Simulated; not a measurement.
**Ta3N5 (Cmcm): the listed cell**


Method: DFT PBE, scalar-relativistic, plane waves, PAW.

1 further run of the same task is left out (set aside as unsound or not needed).

### 1 The system as given

The structure is orthorhombic, space group Cmcm (No. 63). Conventional cell: a = 3.886 Å, b = 10.212 Å, c = 10.262 Å, α = 90.00°, β = 90.00°, γ = 90.00°. Around Ta (site symmetry m2m) lie 6 N at 2.04 to 2.14 Å. Ta (site symmetry m) has 6 N at 1.96 to 2.24 Å as nearest neighbours. Around N (site symmetry m2m) lie 4 Ta at 2.06 to 2.22 Å. N (site symmetry m) is surrounded by 3 Ta at 1.96 to 2.04 Å. Around N (site symmetry m) lie 4 Ta at 2.03 to 2.24 Å.

Structure file:

```xyz
16
Lattice="1.9431 -5.1059 0.0000 1.9431 5.1059 0.0000 0.0000 0.0000 10.2624" Properties=species:S:1:pos:R:3 pbc="T T T"
Ta    1.9431   -3.0932    2.5656
Ta    1.9431    3.0932    7.6968
Ta    1.9431   -3.7319    5.7373
Ta    1.9431    3.7319    0.6061
Ta    1.9431    3.7319    4.5251
Ta    1.9431   -3.7319    9.6563
N     1.9431    2.6879    2.5656
N     1.9431   -2.6879    7.6968
N     1.9431   -4.6258    1.2263
N     1.9431    4.6258    6.3575
N     1.9431    4.6258    9.0361
N     1.9431   -4.6258    3.9049
N     1.9431   -1.9543    0.7572
N     1.9431    1.9543    5.8884
N     1.9431    1.9543    9.5052
N     1.9431   -1.9543    4.3740
```

### 2 The listed cell

The input, input.yaml:

```yaml
crystal:
  lattice:
    - [1.9431, -5.1059, 0.0]
    - [1.9431, 5.1059, 0.0]
    - [0.0, 0.0, 10.2624]
  atoms:
    - { symbol: Ta, position: [0.8029, 0.1971, 0.25] }
    - { symbol: Ta, position: [0.1971, 0.8029, 0.75] }
    - { symbol: Ta, position: [0.86545, 0.13455, 0.55906] }
    - { symbol: Ta, position: [0.13455, 0.86545, 0.05906] }
    - { symbol: Ta, position: [0.13455, 0.86545, 0.44094] }
    - { symbol: Ta, position: [0.86545, 0.13455, 0.94094] }
    - { symbol: "N", position: [0.23678, 0.76322, 0.25] }
    - { symbol: "N", position: [0.76322, 0.23678, 0.75] }
    - { symbol: "N", position: [0.95299, 0.04701, 0.11949] }
    - { symbol: "N", position: [0.04701, 0.95299, 0.61949] }
    - { symbol: "N", position: [0.04701, 0.95299, 0.88051] }
    - { symbol: "N", position: [0.95299, 0.04701, 0.38051] }
    - { symbol: "N", position: [0.69138, 0.30862, 0.07378] }
    - { symbol: "N", position: [0.30862, 0.69138, 0.57378] }
    - { symbol: "N", position: [0.30862, 0.69138, 0.92622] }
    - { symbol: "N", position: [0.69138, 0.30862, 0.42622] }
basis:
  ecutwfc: 420
  ecutrho_ratio: 4
kpoints:
  mp_grid: { grid: [8, 8, 4] }
hamiltonian:
  xc: pbe
scf:
  occupations: { method: gaussian, width: 0.05 }
output:
  forces: true
  stress: true
  eigenvalues: true
relax:
  f_tol: 0.01
  max_steps: 40
  cell: { stress_tol: 0.1, fix: [volume] }
```

Started as:

```sh
$ dft run input.yaml --threads 4 --pin off --max-ram 10240MiB --backend cpu --events-out ev --progress --plain --runs-dir out
```

The program printed:

```text
Warning: RAYON_NUM_THREADS=4 ignored (pool sized by the plan → 4); use --threads N
Engine: dft, aarch64-unknown-linux-gnu
Pseudopotentials: kind: paw
Pseudopotential: Ta, paw, valence charge 13, recommended cutoff 420 eV (normal), Ta.paw
Pseudopotential: N, paw, valence charge 5, recommended cutoff 420 eV (normal), N.paw
Functional definition: PBE
  parameter kappa = 0.804
  parameter beta = 0.06672455060314922
  exchange = pbe_x(kappa = kappa, mu = beta*pi^2/3)
  correlation = pbe_c(beta = beta)
Crystal: 16 atoms, lattice volume = 203.632 Å³
Basis set: ecut = 420 eV, 3985 PW (Γ), exchange–correlation on 80×80×144 points (8 copies of the dense FFT grid, shifted against one another)
Bands: 80, of which v1, the nominal top of the filled ones, is band 64 counted from 1 (63 counted from 0)
Symmetry: 8 space group operations
Space group: Cmcm (ITA 63), of the structure as read, at distance tolerance 5.9e-5 Å
k-points: 63 of 256
Non-local potential: Ta, projectors of the file, l = 0: 3, l = 1: 2, l = 2: 2, l = 3: 1
Non-local potential: N, projectors of the file, l = 0: 2, l = 1: 2, l = 2: 1
PAW form: soft (Blöchl's): semilocal exchange-correlation on the pseudo side does not see the compensation charge
PAW one-centre angular grid: Ta, 590 points (default); XC on 64 Gauss nodes
PAW one-centre angular grid: N, 110 points (default); XC on 64 Gauss nodes
Initial density: superposition of atomic densities (neutral atoms: chi_scale 0, normalization atom), corrected by the library's trained network
Initial wavefunctions: pseudopotential atomic-orbital guess
Functional: x = pbe(κ = 0.804, μ = 0.2195149727645171), c = pbe(β = 0.06672455060314922)
SCF iter   1: F=—  HF=-63450.193238 eV  |F-HF|=—  |Δ(HF+E_count)|=         —  Δρ=7.30e-3  dr2=9.26e-2  ethr=1.77e-3  ⟨swp⟩=7.0  Hψ=19671  notcnv=0  defer=54
preconditioner: auto → Resta (q_TF=auto, 2.525 Å⁻¹)  ε∞=7.2  [insulator: Δε(μ)=1.303 eV  Ē_g=9.367 eV  σ=0.050 eV  W_gap=1.00  n_scr=56 (ndim 8)  ℏωp=23.3 eV  f_vac=0.062  D(μ)=0.00/eV (n_scr^D=0)  ε∞_Penn≈7.2]
SCF iter   2: F=—  HF=-63450.176253 eV  |F-HF|=—  |Δ(HF+E_count)|=   1.70e-2  Δρ=3.47e-3  dr2=1.11e-2  ethr=7.23e-5  ⟨swp⟩=2.0  Hψ=8249  notcnv=0  defer=551
SCF iter   3: F=—  HF=-63450.176502 eV  |F-HF|=—  |Δ(HF+E_count)|=   2.48e-4  Δρ=1.57e-3  dr2=3.06e-3  ethr=8.64e-6  ⟨swp⟩=2.2  Hψ=6418  notcnv=0  defer=551
SCF iter   4: F=—  HF=-63450.176778 eV  |F-HF|=—  |Δ(HF+E_count)|=   2.76e-4  Δρ=2.47e-4  dr2=1.08e-4  ethr=2.39e-6  ⟨swp⟩=2.0  Hψ=6694  notcnv=0  defer=551
SCF iter   5: F=—  HF=-63450.176822 eV  |F-HF|=—  |Δ(HF+E_count)|=   4.46e-5  Δρ=1.25e-4  dr2=4.64e-5  ethr=8.47e-8  ⟨swp⟩=2.0  Hψ=6948  notcnv=0  defer=551
SCF iter   6: F=—  HF=-63450.176711 eV  |F-HF|=—  |Δ(HF+E_count)|=   1.12e-4  Δρ=3.98e-5  dr2=4.00e-6  ethr=3.62e-8  ⟨swp⟩=2.0  Hψ=6823  notcnv=0  defer=551
SCF iter   7: F=—  HF=-63450.176713 eV  |F-HF|=—  |Δ(HF+E_count)|=   2.09e-6  Δρ=1.17e-5  dr2=2.89e-7  ethr=3.13e-9  ⟨swp⟩=2.0  Hψ=6938  notcnv=0  defer=551
SCF iter   8: F=-63450.176713 eV  HF=-63450.176713 eV  |F-HF|=2.95e-8  |Δ(HF+E_count)|=   4.27e-7  Δρ=2.62e-6  dr2=2.19e-8  ethr=7.81e-11  ⟨swp⟩=12.1  Hψ=23446  notcnv=0
SCF 1 converged in 8 iterations: F = -63450.176713 eV  dr2 = 2.19e-8
relax step   1: F+E_penalty+E_count = -63450.17671334 eV  Δ(F+E_penalty+E_count) = +0.000e0 eV  max|allowed force component| = 1.469e-1 eV/Å  Δτ_max = 0.0000 Å  P = +5.335 GPa  Ω = 203.632 Å³  fix = [volume]  reactions: volume +5.335 GPa  (8 SCF iters, dr2 threshold 1.00e-7 eV, accepted)
Basis set: ecut = 420 eV, 4001 PW (Γ), exchange–correlation on 80×80×144 points (8 copies of the dense FFT grid, shifted against one another)
Initial density: handed on by an earlier stage of this run
Initial wavefunctions: those handed on with the density
iter 1 solved again at ethr=3.59e-6 eV; its pass at ethr=3.10e-3 eV (dr2=4.60e-3 eV) is discarded
SCF iter   1: F=—  HF=-63450.183759 eV  |F-HF|=—  |Δ(HF+E_count)|=         —  Δρ=1.67e-3  dr2=4.65e-3  ethr=3.59e-6  ⟨swp⟩=2.3  Hψ=22665  notcnv=0
preconditioner: auto → Resta (q_TF=auto, 2.525 Å⁻¹)  ε∞=7.2  [insulator: Δε(μ)=1.247 eV  Ē_g=9.317 eV  σ=0.050 eV  W_gap=1.00  n_scr=48 (ndim 8)  ℏωp=23.3 eV  f_vac=0.061  D(μ)=0.00/eV (n_scr^D=0)  ε∞_Penn≈7.2]
SCF iter   2: F=—  HF=-63450.182928 eV  |F-HF|=—  |Δ(HF+E_count)|=   8.32e-4  Δρ=8.49e-4  dr2=9.42e-4  ethr=3.59e-6  ⟨swp⟩=2.0  Hψ=6615  notcnv=0
SCF iter   3: F=—  HF=-63450.182710 eV  |F-HF|=—  |Δ(HF+E_count)|=   2.17e-4  Δρ=3.42e-4  dr2=1.99e-4  ethr=7.36e-7  ⟨swp⟩=2.0  Hψ=7180  notcnv=0
SCF iter   4: F=—  HF=-63450.182683 eV  |F-HF|=—  |Δ(HF+E_count)|=   2.76e-5  Δρ=7.55e-5  dr2=1.03e-5  ethr=1.56e-7  ⟨swp⟩=2.0  Hψ=7331  notcnv=0
SCF iter   5: F=-63450.182685 eV  HF=-63450.182685 eV  |F-HF|=1.73e-8  |Δ(HF+E_count)|=   2.07e-6  Δρ=2.38e-5  dr2=1.13e-6  ethr=1.05e-9  ⟨swp⟩=6.7  Hψ=25811  notcnv=0
SCF 2 converged in 5 iterations: F = -63450.182685 eV  dr2 = 1.13e-6
relax step   2: F+E_penalty+E_count = -63450.18268480 eV  Δ(F+E_penalty+E_count) = -5.971e-3 eV  max|allowed force component| = 7.650e-2 eV/Å  Δτ_max = 0.0114 Å  P = +5.054 GPa  Ω = 203.632 Å³  energy of the carried Pulay correction = -1.014e-16 eV  fix = [volume]  reactions: volume +5.054 GPa  (5 SCF iters, dr2 threshold 1.35e-6 eV, accepted)
Basis set: ecut = 420 eV, 3997 PW (Γ), exchange–correlation on 80×80×144 points (8 copies of the dense FFT grid, shifted against one another)
iter 1 solved again at ethr=4.29e-7 eV; its pass at ethr=3.10e-3 eV (dr2=5.49e-4 eV) is discarded
SCF iter   1: F=—  HF=-63450.184805 eV  |F-HF|=—  |Δ(HF+E_count)|=         —  Δρ=5.56e-4  dr2=5.55e-4  ethr=4.29e-7  ⟨swp⟩=3.0  Hψ=23030  notcnv=0
preconditioner: auto → Resta (q_TF=auto, 2.525 Å⁻¹)  ε∞=7.2  [insulator: Δε(μ)=1.243 eV  Ē_g=9.323 eV  σ=0.050 eV  W_gap=1.00  n_scr=56 (ndim 8)  ℏωp=23.3 eV  f_vac=0.061  D(μ)=0.00/eV (n_scr^D=0)  ε∞_Penn≈7.2]
SCF iter   2: F=—  HF=-63450.184677 eV  |F-HF|=—  |Δ(HF+E_count)|=   1.28e-4  Δρ=2.80e-4  dr2=1.31e-4  ethr=4.29e-7  ⟨swp⟩=2.6  Hψ=7056  notcnv=0
SCF iter   3: F=—  HF=-63450.184651 eV  |F-HF|=—  |Δ(HF+E_count)|=   2.59e-5  Δρ=9.01e-5  dr2=1.58e-5  ethr=1.02e-7  ⟨swp⟩=2.0  Hψ=6978  notcnv=0
SCF iter   4: F=—  HF=-63450.184649 eV  |F-HF|=—  |Δ(HF+E_count)|=   2.21e-6  Δρ=2.47e-5  dr2=1.30e-6  ethr=1.24e-8  ⟨swp⟩=2.0  Hψ=7543  notcnv=0
SCF iter   5: F=-63450.184649 eV  HF=-63450.184649 eV  |F-HF|=2.69e-8  |Δ(HF+E_count)|=   1.32e-7  Δρ=7.38e-6  dr2=1.30e-7  ethr=5.23e-10  ⟨swp⟩=8.0  Hψ=21744  notcnv=0
SCF 3 converged in 5 iterations: F = -63450.184649 eV  dr2 = 1.30e-7
relax step   3: F+E_penalty+E_count = -63450.18464912 eV  Δ(F+E_penalty+E_count) = -1.964e-3 eV  max|allowed force component| = 3.245e-2 eV/Å  Δτ_max = 0.0027 Å  P = +5.111 GPa  Ω = 203.632 Å³  energy of the carried Pulay correction = -1.014e-16 eV  fix = [volume]  reactions: volume +5.111 GPa  (5 SCF iters, dr2 threshold 6.69e-7 eV, accepted)
[... 9 lines left out ...]
relax step   4: F+E_penalty+E_count = -63450.18508981 eV  Δ(F+E_penalty+E_count) = -4.407e-4 eV  max|allowed force component| = 1.597e-2 eV/Å  Δτ_max = 0.0036 Å  P = +5.155 GPa  Ω = 203.632 Å³  fix = [volume]  reactions: volume +5.155 GPa  (6 SCF iters, dr2 threshold 6.58e-8 eV, accepted)
[... 9 lines left out ...]
relax step   5: F+E_penalty+E_count = -63450.18511991 eV  Δ(F+E_penalty+E_count) = -3.009e-5 eV  max|allowed force component| = 1.706e-2 eV/Å  Δτ_max = 0.0023 Å  P = +5.128 GPa  Ω = 203.632 Å³  energy of the carried Pulay correction = -1.014e-16 eV  fix = [volume]  reactions: volume +5.128 GPa  (6 SCF iters, dr2 threshold 1.59e-8 eV, accepted)
[... 8 lines left out ...]
relax step   6: F+E_penalty+E_count = -63450.18513959 eV  Δ(F+E_penalty+E_count) = -1.968e-5 eV  max|allowed force component| = 4.547e-3 eV/Å  Δτ_max = 0.0004 Å  P = +5.137 GPa  Ω = 203.632 Å³  fix = [volume]  reactions: volume +5.137 GPa  (5 SCF iters, dr2 threshold 1.82e-8 eV, accepted)
Initial wavefunctions: pseudopotential atomic-orbital guess (no wavefunctions were taken with the density)
iter 1 solved again at ethr=6.05e-8 eV; its pass at ethr=3.10e-3 eV (dr2=7.75e-5 eV) is discarded
SCF iter   1: F=—  HF=-63450.185227 eV  |F-HF|=—  |Δ(HF+E_count)|=         —  Δρ=5.39e-5  dr2=1.71e-7  ethr=6.05e-8  ⟨swp⟩=4.0  Hψ=36070  notcnv=0
SCF iter   2: F=—  HF=-63450.185200 eV  |F-HF|=—  |Δ(HF+E_count)|=   2.71e-5  Δρ=2.73e-5  dr2=4.17e-8  ethr=1.33e-10  ⟨swp⟩=3.0  Hψ=9590  notcnv=0
SCF iter   3: F=—  HF=-63450.185225 eV  |F-HF|=—  |Δ(HF+E_count)|=   2.51e-5  Δρ=4.37e-6  dr2=1.06e-8  ethr=3.26e-11  ⟨swp⟩=2.0  Hψ=7531  notcnv=0
SCF iter   4: F=-63450.185225 eV  HF=-63450.185225 eV  |F-HF|=1.51e-9  |Δ(HF+E_count)|=   4.75e-7  Δρ=4.01e-7  dr2=3.17e-10  ethr=1.00e-12  ⟨swp⟩=5.0  Hψ=21155  notcnv=0
SCF 7 converged in 4 iterations: F = -63450.185225 eV  dr2 = 3.17e-10
relax step   7: F+E_penalty+E_count = -63450.18522528 eV  Δ(F+E_penalty+E_count) = -8.569e-5 eV  max|allowed force component| = 4.576e-3 eV/Å  Δτ_max = 0.0000 Å  P = +5.137 GPa  Ω = 203.632 Å³  fix = [volume]  reactions: volume +5.137 GPa  stress off target by 3.54e-2 GPa on what of the cell is left free  SCF on the basis re-selected at this cell (its energy is not comparable with the rows above)  (4 SCF iters)
basis re-selected at this cell: Δ(F+E_penalty+E_count) = -8.569e-5 eV, ΔP = -0.000 GPa vs the last step (what re-selecting the basis moved, of the pressure what is left beyond the Pulay correction that the steps carried, after the strain that the cell walked since its last selection, with what the two solves' SCF thresholds leave and, on support functions, any second-order correction that the steps lacked; it is no measure of the basis error at this ecutwfc). This SCF's stress stands 3.54e-2 GPa from its target on what of the cell is left free (relax.cell.stress_tol is 1.00e-1 GPa) and its largest allowed force component is 4.58e-3 eV/Å (relax.f_tol is 1.00e-2 eV/Å): within both
SCF converged after 4 iterations
Free energy (F): -63450.185225 eV
Harris-Foulkes:  -63450.185225 eV  (|F-HF|=1.51e-9)
Internal energy: -63450.185225 eV  (E = F + TS)
E sigma→0 (E₀):  -63450.185225 eV
Fermi energy:    12.612467 eV
--- Per-component energies (eV) ---
  E_band       = -990.455874
  E_kinetic    = 3497.784062
  E_local      = -7453.886335  (includes V_loc(G=0)·N_el)
  E_nonlocal   = 544.015924
  E_hartree    = 2639.539915
  E_xc         = -1911.474173
  E_vxc        = -1987.289006  (∫ρ·V_xc dr)
  E_paw        = -51653.233183  (= ΣΔE_a)
  E_vpaw       = -870.161446  (= ΣTr[D̂ρ^β])
  E_aug_tail   = 0.001801  (compensation charges beyond the density's cutoff)
  E_ewald      = -9112.933236
  E_smearing   = -0.000000  (= −TS)
  E_closure    = 0.000000  (closes the sum)
  Σ components = -63450.185225   (vs F -63450.185225, Δ=0.00e0)
--- Forces (eV/Å), atoms counted from 1 ---
  atom   1  Ta    -0.00000000     0.00444643    -0.00000000
  atom   2  Ta     0.00000000    -0.00444643     0.00000000
  atom   3  Ta     0.00000000     0.00457612     0.00162250
  atom   4  Ta    -0.00000000    -0.00457612     0.00162250
  atom   5  Ta    -0.00000000    -0.00457612    -0.00162250
  atom   6  Ta     0.00000000     0.00457612    -0.00162250
  atom   7  N     -0.00000000    -0.00173975    -0.00000000
  atom   8  N      0.00000000     0.00173975     0.00000000
  atom   9  N     -0.00000000    -0.00175291    -0.00119633
  atom  10  N      0.00000000     0.00175291    -0.00119633
  atom  11  N      0.00000000     0.00175291     0.00119633
  atom  12  N     -0.00000000    -0.00175291     0.00119633
  atom  13  N     -0.00000000     0.00132364     0.00080883
  atom  14  N      0.00000000    -0.00132364     0.00080883
  atom  15  N      0.00000000    -0.00132364    -0.00080883
  atom  16  N     -0.00000000     0.00132364    -0.00080883
  max |Σ_I F_I| component: 3.47e-18 eV/Å
--- Stress (GPa, compression-positive) ---
        5.106562      -0.000000      -0.000000
       -0.000000       5.172634       0.000000
       -0.000000       0.000000       5.132472
  P = ⅓ Tr σ = 5.1372 GPa (51.372 kbar)
--- Band table (eV; the first three rows and the last of 63) ---
  k-point 0: bands = ["-56.1139", "-56.1133", "-55.9324", "-55.9319", "-55.9079", "-55.9076", "-22.8395", "-22.8212", "-22.7920", "-22.6747", "-22.6655", "-22.6635", "-22.6622", "-22.6222", "-22.4949", "-22.4860", "-22.4624", "-22.4565", "-22.4537", "-22.4454", "-22.4348", "-22.4007", "-22.3405", "-22.3209", "-3.5422", "-2.6722", "-2.4768", "-1.8382", "-1.7221", "-1.6252", "-1.1833", "-1.0720", "-0.8688", "-0.8220", "6.2189", "6.5860", "6.9105", "7.0750", "7.1499", "7.3565", "7.3710", "7.4803", "7.6280", "7.7187", "7.7410", "7.8001", "8.1342", "8.1497", "8.5182", "8.7315", "9.0386", "9.0869", "9.4181", "9.6681", "10.2472", "10.2705", "10.5952", "10.8741", "10.9741", "11.0695", "11.1432", "11.4380", "11.6720", "11.9315", "13.4632", "13.7091", "14.1032", "14.4343", "14.8045", "14.9788", "15.1079", "15.5234", "15.7737", "15.8210", "15.9944", "16.0429", "16.4253", "17.3904", "17.4332", "17.7182"]
  k-point 1: bands = ["-56.1138", "-56.1134", "-55.9323", "-55.9320", "-55.9078", "-55.9077", "-22.8363", "-22.8237", "-22.7833", "-22.7117", "-22.6730", "-22.6641", "-22.6321", "-22.6204", "-22.4830", "-22.4805", "-22.4670", "-22.4590", "-22.4512", "-22.4426", "-22.4357", "-22.4080", "-22.3390", "-22.3258", "-3.4663", "-2.9401", "-2.2635", "-1.9277", "-1.6507", "-1.6002", "-1.1634", "-1.0263", "-0.9432", "-0.8386", "6.3247", "6.5801", "6.8123", "7.0609", "7.1003", "7.1898", "7.2725", "7.4753", "7.5910", "7.7940", "7.9479", "7.9936", "8.0146", "8.1098", "8.5054", "8.6561", "8.9905", "9.0722", "9.5441", "10.0169", "10.2733", "10.3485", "10.6525", "10.7191", "10.9533", "11.0522", "11.2554", "11.3790", "11.5923", "11.6090", "13.5123", "13.6825", "14.2350", "14.4871", "14.7479", "14.7929", "15.1913", "15.5493", "15.6600", "15.7658", "15.8871", "16.0346", "16.7118", "17.3670", "17.5904", "17.6166"]
  k-point 2: bands = ["-56.1136", "-56.1136", "-55.9322", "-55.9322", "-55.9077", "-55.9077", "-22.8297", "-22.8297", "-22.7555", "-22.7555", "-22.6687", "-22.6687", "-22.6202", "-22.6202", "-22.4756", "-22.4756", "-22.4648", "-22.4648", "-22.4385", "-22.4385", "-22.4311", "-22.4311", "-22.3342", "-22.3342", "-3.2516", "-3.2516", "-2.0699", "-2.0699", "-1.5888", "-1.5888", "-1.0747", "-1.0747", "-0.9234", "-0.9234", "6.5711", "6.5711", "6.7194", "6.7194", "7.1710", "7.1710", "7.2842", "7.2842", "7.7780", "7.7780", "7.9503", "7.9503", "8.1595", "8.1595", "8.6123", "8.6123", "8.8537", "8.8537", "10.1648", "10.1648", "10.2465", "10.2465", "10.7927", "10.7927", "10.9396", "10.9396", "11.2324", "11.2324", "11.4214", "11.4214", "13.6080", "13.6080", "14.4899", "14.4899", "14.6163", "14.6163", "15.4246", "15.4246", "15.5673", "15.5673", "15.9986", "15.9986", "17.0868", "17.0868", "17.6398", "17.6398"]
  k-point 62: bands = ["-56.1135", "-56.1135", "-55.9241", "-55.9241", "-55.9159", "-55.9159", "-22.8339", "-22.8339", "-22.6811", "-22.6811", "-22.6717", "-22.6717", "-22.6514", "-22.6514", "-22.5226", "-22.5226", "-22.4991", "-22.4991", "-22.4117", "-22.4117", "-22.3825", "-22.3825", "-22.3669", "-22.3669", "-2.8525", "-2.8525", "-2.1905", "-2.1905", "-1.6908", "-1.6908", "-1.4076", "-1.4076", "-0.8254", "-0.8254", "6.3946", "6.3946", "6.7007", "6.7007", "7.0099", "7.0099", "7.2653", "7.2653", "7.9067", "7.9067", "8.1083", "8.1083", "8.1163", "8.1163", "9.2316", "9.2316", "9.7686", "9.7686", "9.8198", "9.8198", "9.8813", "9.8813", "10.2812", "10.2812", "10.6057", "10.6057", "10.7628", "10.7628", "11.3763", "11.3763", "13.6007", "13.6007", "14.6491", "14.6491", "14.9823", "14.9823", "15.4987", "15.4987", "15.8826", "15.8826", "16.2248", "16.2248", "16.5558", "16.5558", "17.4054", "17.4054"]
--- Relaxed structure (6 steps of the walk, 6 accepted, 1 SCFs on fresh bases) ---
  F+E_penalty+E_count = -63450.18522528 eV   max|allowed force component| = 4.576e-3 eV/Å   (the final SCF, on the basis selected at the relaxed cell)
  cell:  # Å, volume = 203.6322 Å³
    - [1.940440391551494, -5.115681682565476, -6.618744325082085e-34]
    - [1.940440391551494, 5.115681682565476, -8.290209478746619e-34]
    - [-3.9370502680359137e-33, -1.6797473504149034e-34, 10.256816255966793]
  atoms:
    - { symbol: Ta, position: [0.8018460347165957, 0.1981539652834044, 0.25] }
    - { symbol: Ta, position: [0.1981539652834044, 0.8018460347165957, 0.7500000000000001] }
    - { symbol: Ta, position: [0.8664577950929657, 0.13354220490703456, 0.5596533669598722] }
    - { symbol: Ta, position: [0.13354220490703456, 0.8664577950929657, 0.0596533669598721] }
    - { symbol: Ta, position: [0.13354220490703456, 0.8664577950929657, 0.4403466330401279] }
    - { symbol: Ta, position: [0.8664577950929657, 0.13354220490703456, 0.9403466330401279] }
    - { symbol: N, position: [0.23621571830323645, 0.7637842816967635, 0.25] }
    - { symbol: N, position: [0.7637842816967635, 0.23621571830323645, 0.7500000000000001] }
    - { symbol: N, position: [0.953070447255014, 0.04692955274498595, 0.12003912666291014] }
    - { symbol: N, position: [0.04692955274498595, 0.953070447255014, 0.6200391266629102] }
    - { symbol: N, position: [0.04692955274498595, 0.953070447255014, 0.8799608733370899] }
    - { symbol: N, position: [0.953070447255014, 0.04692955274498595, 0.3799608733370899] }
    - { symbol: N, position: [0.690794798478645, 0.3092052015213552, 0.07333875855283349] }
    - { symbol: N, position: [0.3092052015213552, 0.690794798478645, 0.5733387585528334] }
    - { symbol: N, position: [0.3092052015213552, 0.690794798478645, 0.9266612414471666] }
    - { symbol: N, position: [0.690794798478645, 0.3092052015213552, 0.42666124144716666] }
```

Run time: 94 s. Hardware: 4 threads of Arm Neoverse V2, shared host; peak memory 1.2 GiB.

Relaxation path:

| step | energy from step 1 (meV/atom) | largest force component (eV/Å) | pressure (GPa) | volume (Å³/atom) |
| --- | --- | --- | --- | --- |
| 1 | 0.0 | 0.147 | 5.33 | 12.727 |
| 2 | -0.4 | 0.077 | 5.05 | 12.727 |
| 3 | -0.5 | 0.032 | 5.11 | 12.727 |
| 4 | -0.5 | 0.016 | 5.16 | 12.727 |
| 5 | -0.5 | 0.017 | 5.13 | 12.727 |
| 6 | -0.5 | 0.005 | 5.14 | 12.727 |
| 7 | -0.5 | 0.005 | 5.14 | 12.727 |

Step 1 is the start. Step 7 repeats the geometry before it on a plane-wave basis chosen anew for the final cell, which leaves the energy as it was. The run keeps the 8 symmetry operations that it found, so it can't reach a distortion that breaks them.

Read off: volume 12.727 Å³/atom, pressure 5.14 GPa, mesh gap 1.24 eV.

### 3 Outcome

| quantity | value |
| --- | --- |
| volume | 12.727 Å³/atom |
| pressure | 5.14 GPa |
| conventional cell | a = 3.881 Å, b = 10.231 Å, c = 10.257 Å, α = 90.00°, β = 90.00°, γ = 90.00° |
| gap on the mesh | 1.24 eV |

Spin–orbit coupling is left out, though the cell holds Ta; in elements this heavy it can shift levels and gaps by tenths of an eV.

The gaps are Kohn-Sham values of a semilocal functional, not quasiparticle or optical gaps. Such gaps usually fall short of the measured ones.
